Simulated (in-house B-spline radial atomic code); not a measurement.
# Cm⁵²⁺: ionisation energy by several methods

Aim: the ionisation energy of Cm⁵²⁺ by several methods, each as the difference of two self-consistent energies (Cm⁵²⁺ and the next ion, [Kr] 4d7).

Method: scalar-relativistic (X2C), several functionals, spin-polarised; spherical all-electron atom at the radial basis limit. Code: in-house B-spline radial atomic code version 1.

## 1. The system

```
element       : curium (Z = 96)
charge        : +52
electrons     : 44
configuration : [Kr] 4d8
nucleus       : Fermi, rms radius 5.815 fm
```

The outer shells:

[Kr] 4d8
```
[Kr] core
4d [↑↓][↑↓][↑↓][↑ ][↑ ]
```

Where spins are not typed, each open shell is filled with up spins first.

## 2. Hartree-Fock

Settings, as recorded:

```ini
Z = 96
electrons = 44.0
configuration = [Kr] 4d8
hamiltonian = x2c
method = hf
spin_polarised = True
nucleus = fermi
rms_radius = 5.815319278795736
mass_number = 247
atomic_mass = 247.070352678
speed_of_light = 137.035999084
```

The program writes no log. Results of the run, from its result record (rounded, main fields):

```text
{
  "status": "converged",
  "scf [iteration, energy, orbital gradient]": [
    [1, -29150.6113116, 12.6],
    [2, -29297.0402527, 1.62],
    [3, -29299.9918482, 0.682],
    [4, -29300.5201748, 0.288],
    [5, -29300.6326604, 0.0445],
    [6, -29300.6354024, 0.000392],
    [7, -29300.6354027, 1.2e-05],
    [8, -29300.6354027, 4.78e-07]
  ],
  "energy [hartree]": {"total": -29300.6354027, "kinetic": 37224.1580987, "nuclear": -72189.5939542, "coulomb": 6073.86311232, "exact_exchange": -409.062659542},
  "orbitals [hartree, bohr; first row names the columns]": [
    ["name", "occ", "eps", "<r>", "<r^2>", "<1/r>", "r_max"],
    ["1s up", 1.0, -4839.3109, 0.01183, 0.00020406, 155.33, 0.006411],
    ["1s down", 1.0, -4839.3054, 0.01183, 0.00020406, 155.33, 0.006411],
    ["2s up", 1.0, -1005.0203, 0.052592, 0.0033539, 37.428, 0.044919],
    ["2s down", 1.0, -1004.7974, 0.052586, 0.0033533, 37.433, 0.044915],
    ["2p up", 3.0, -847.06978, 0.049723, 0.0030513, 26.261, 0.038144],
    ["2p down", 3.0, -846.82469, 0.049715, 0.0030504, 26.265, 0.038138],
    ["3s up", 1.0, -330.54522, 0.13664, 0.021516, 13.233, 0.12782],
    ["3s down", 1.0, -330.44205, 0.1366, 0.0215, 13.235, 0.12782],
    ["3p up", 3.0, -286.12027, 0.14072, 0.023079, 10.327, 0.13059],
    ["3p down", 3.0, -285.99847, 0.14064, 0.023047, 10.33, 0.13058],
    ["3d up", 5.0, -247.45977, 0.12903, 0.019385, 9.247, 0.10722],
    ["3d down", 5.0, -247.21088, 0.12922, 0.019444, 9.2351, 0.10736],
    ["4s up", 1.0, -148.13594, 0.28012, 0.088504, 5.958, 0.2749],
    ["4s down", 1.0, -147.5182, 0.2802, 0.088554, 5.9536, 0.27482],
    ["4p up", 3.0, -131.99595, 0.29478, 0.098577, 4.9617, 0.2898],
    ["4p down", 3.0, -131.27201, 0.29511, 0.098781, 4.9511, 0.28984],
    ["4d up", 5.0, -116.33459, 0.29616, 0.10036, 4.4923, 0.2872],
    ["4d down", 3.0, -115.96326, 0.29622, 0.10047, 4.4973, 0.28731]
  ],
  "sum_r [bohr^k]": {"-1": 801.5607, "1": 7.535193, "2": 1.973317},
  "specific_mass_shift [hartree m_e]": -11705.3,
  "radius_at_0.001 [bohr]": 0.8394,
  "radius_enclosing [bohr]": {"0.5": 0.1359, "0.9": 0.3516, "0.99": 0.4945},
  "slater [hartree]": {
    "F0(4p up,4p up)": 3.0407,
    "F2(4p up,4p up)": 1.5692,
    "F0(4p up,4p down)": 3.039,
    "F2(4p up,4p down)": 1.5689,
    "F0(4p up,4d up)": 3.0295,
    "F2(4p up,4d up)": 1.5416,
    "G1(4p up,4d up)": 1.9161,
    "G3(4p up,4d up)": 1.2284,
    "F0(4p up,4d down)": 3.0292,
    "F2(4p up,4d down)": 1.5401,
    "F0(4p down,4p down)": 3.0373,
    "F2(4p down,4p down)": 1.5685,
    "F0(4p down,4d up)": 3.0278,
    "F2(4p down,4d up)": 1.5413,
    "F0(4p down,4d down)": 3.0275,
    "F2(4p down,4d down)": 1.5398,
    "G1(4p down,4d down)": 1.9151,
    "G3(4p down,4d down)": 1.2272,
    "F0(4d up,4d up)": 3.0283,
    "F2(4d up,4d up)": 1.5378,
    "F4(4d up,4d up)": 1.0484,
    "F0(4d up,4d down)": 3.0281,
    "F2(4d up,4d down)": 1.5365,
    "F4(4d up,4d down)": 1.0473,
    "F0(4d down,4d down)": 3.0279,
    "F2(4d down,4d down)": 1.5352,
    "F4(4d down,4d down)": 1.0462
  },
  "ionisation_energy [hartree]": 115.905724
}
```

Wall time 0.36 s (1 thread, shared host).

The run also solves the next ion with the same method; the record keeps the difference, ionisation_energy. radius_at_0.001 is where the density falls to 0.001 electrons per bohr³.

Radial density 4πr²n(r) and radial functions P(r) = rR(r):

| r (bohr) | 4πr²n | 4p down | 4d down |
| --- | --- | --- | --- |
| 0.00106 | 49.98 | 0.0244 | 0.0001 |
| 0.00153 | 70.44 | 0.0402 | 0.0003 |
| 0.00219 | 94.77 | 0.0661 | 0.0008 |
| 0.00315 | 121.2 | 0.1096 | 0.0020 |
| 0.00453 | 143.3 | 0.1806 | 0.0050 |
| 0.00651 | 152.4 | 0.2923 | 0.0124 |
| 0.00934 | 143.4 | 0.4563 | 0.0304 |
| 0.0134 | 125.7 | 0.6721 | 0.0728 |
| 0.0193 | 127.9 | 0.8979 | 0.1677 |
| 0.0277 | 165.4 | 0.9988 | 0.3571 |
| 0.0398 | 191.4 | 0.7495 | 0.6840 |
| 0.0572 | 160.6 | -0.0278 | 1.1074 |
| 0.0821 | 155.6 | -1.0427 | 1.3544 |
| 0.118 | 173.3 | -1.2724 | 0.8976 |
| 0.169 | 96.29 | 0.1036 | -0.4931 |
| 0.243 | 77.84 | 1.9104 | -1.9090 |
| 0.350 | 56.49 | 1.9066 | -1.8540 |
| 0.502 | 7.732 | 0.6811 | -0.7429 |
| 0.722 | 0.1148 | 0.0735 | -0.1000 |
| 1.04 | 8.314e-05 | 0.0015 | -0.0030 |

Clear maxima of the radial density (full grid of the record): 0.0065, 0.040, 0.12, 0.29 bohr.

X-ray form factor of the spherical density:

| sinθ/λ (1/Å) | f (electrons) |
| --- | --- |
| 0 | 44.000 |
| 0.1 | 43.855 |
| 0.2 | 43.424 |
| 0.3 | 42.722 |
| 0.4 | 41.768 |
| 0.6 | 39.230 |
| 0.8 | 36.092 |
| 1 | 32.669 |
| 1.4 | 26.072 |
| 1.8 | 20.907 |
| 2.5 | 15.595 |
| 4 | 9.666 |
| 6 | 5.478 |

## 3. PBEsol

The settings differ from step 2 so:

```diff
@@ -4,3 +4,3 @@
 hamiltonian = x2c
-method = hf
+method = pbesol
 spin_polarised = True
```

Results of the run:

```text
{
  "status": "converged",
  "scf [iteration, energy, orbital gradient]": [
    [1, -29148.9382664, 12.6],
    [2, -29292.1620653, 1.98],
    [3, -29297.4736992, 0.784],
    [4, -29298.3219846, 0.311],
    [5, -29298.4729512, 0.0636],
    [6, -29298.4800264, 0.000425],
    [7, -29298.4800267, 8.22e-06],
    [8, -29298.4800267, 2.46e-07]
  ],
  "energy [hartree]": {"total": -29298.4800267, "kinetic": 37230.2011092, "nuclear": -72195.7137115, "coulomb": 6076.14106064, "xc": -409.10848509},
  "orbitals [hartree, bohr; first row names the columns]": [
    ["name", "occ", "eps", "<r>"],
    ["1s up", 1.0, -4802.6257, 0.01184],
    ["1s down", 1.0, -4802.6228, 0.011839],
    ["2s up", 1.0, -991.06404, 0.052642],
    ["2s down", 1.0, -990.9509, 0.05264],
    ["2p up", 3.0, -835.69004, 0.049723],
    ["2p down", 3.0, -835.59177, 0.04972],
    ["3s up", 1.0, -323.92592, 0.13693],
    ["3s down", 1.0, -323.8639, 0.13691],
    ["3p up", 3.0, -280.76591, 0.141],
    ["3p down", 3.0, -280.6983, 0.14098],
    ["3d up", 5.0, -243.3826, 0.12932],
    ["3d down", 5.0, -243.28457, 0.12932],
    ["4s up", 1.0, -145.03208, 0.27977],
    ["4s down", 1.0, -144.79173, 0.2798],
    ["4p up", 3.0, -129.49034, 0.2948],
    ["4p down", 3.0, -129.25486, 0.29488],
    ["4d up", 5.0, -114.81935, 0.29558],
    ["4d down", 3.0, -114.58171, 0.29569]
  ],
  "sum_r [bohr^k]": {"-1": 801.6722, "1": 7.533857, "2": 1.972299},
  "ionisation_energy [hartree]": 115.971273
}
```

Wall time 0.2 s (1 thread, shared host).

## 4. exchange-only LDA

The settings differ from step 3 so:

```diff
@@ -4,3 +4,3 @@
 hamiltonian = x2c
-method = pbesol
+method = lda,
 spin_polarised = True
```

Results of the run:

```text
{
  "status": "converged",
  "scf [iteration, energy, orbital gradient]": [
    [1, -29133.2555151, 12.6],
    [2, -29275.9780614, 2.02],
    [3, -29281.4131631, 0.797],
    [4, -29282.2762102, 0.315],
    [5, -29282.4283332, 0.0655],
    [6, -29282.4356806, 0.000415],
    [7, -29282.435681, 8.65e-06],
    [8, -29282.435681, 2.33e-07]
  ],
  "energy [hartree]": {"total": -29282.435681, "kinetic": 37200.666659, "nuclear": -72165.2324815, "coulomb": 6075.07373758, "xc": -392.943596049},
  "orbitals [hartree, bohr; first row names the columns]": [
    ["name", "occ", "eps", "<r>"],
    ["1s up", 1.0, -4800.0355, 0.011846],
    ["1s down", 1.0, -4800.0308, 0.011846],
    ["2s up", 1.0, -990.49117, 0.052666],
    ["2s down", 1.0, -990.37766, 0.052664],
    ["2p up", 3.0, -835.49737, 0.049728],
    ["2p down", 3.0, -835.39729, 0.049726],
    ["3s up", 1.0, -323.68338, 0.13701],
    ["3s down", 1.0, -323.60732, 0.13699],
    ["3p up", 3.0, -280.6332, 0.14105],
    ["3p down", 3.0, -280.55185, 0.14102],
    ["3d up", 5.0, -243.26746, 0.12935],
    ["3d down", 5.0, -243.16244, 0.12934],
    ["4s up", 1.0, -144.85662, 0.27984],
    ["4s down", 1.0, -144.61524, 0.27987],
    ["4p up", 3.0, -129.34635, 0.29488],
    ["4p down", 3.0, -129.10937, 0.29495],
    ["4d up", 5.0, -114.70072, 0.29562],
    ["4d down", 3.0, -114.46203, 0.29571]
  ],
  "sum_r [bohr^k]": {"-1": 801.2686, "1": 7.535468, "2": 1.973351},
  "ionisation_energy [hartree]": 115.852648
}
```

It took 0.19 s on 1 thread, shared host.

## 5. Results

| method | rung | total energy (hartree) | ΔSCF (eV) | −ε highest (eV) | ΔSCF less tabulated (eV) |
| --- | --- | --- | --- | --- | --- |
| exchange-only LDA | LDA | -29282.4357 | 3152.51 | 3114.67 (4d down) | +27.51 |
| PBEsol | GGA | -29298.4800 | 3155.74 | 3117.93 (4d down) | +30.74 |
| Hartree-Fock | Hartree-Fock | -29300.6354 | 3153.96 | 3155.52 (4d down) | +28.96 |

**Reading.** Tables give 3125 ± 4 eV (tabulated theoretical; NIST Atomic Spectra Database) for the ionisation energy. exchange-only LDA misses by +27.51 eV, the least, and PBEsol by +30.74 eV (0.98 %), the most. All methods miss on the same side by much the same amount, which points to something that they share. Relativistic terms that these runs lack can be as large as the gaps between close methods, so the nearest may be so by luck. Spin-orbit coupling is left out. Open shells are averaged (over orientations, and over spins where the run is restricted), while tables refer to the lowest levels.

Members of this set that are not shown: 1 did not converge; 3 used exact exchange with fractional occupations of an open shell, which is unsound here.

What each method cost (CPU seconds, one thread, shared host; runs marked * also made radial tables):

| method | CPU time | miss (eV) |
| --- | --- | --- |
| exchange-only LDA | 0.19 s | +27.51 |
| PBEsol | 0.2 s | +30.74 |
| Hartree-Fock* | 0.36 s | +28.96 |
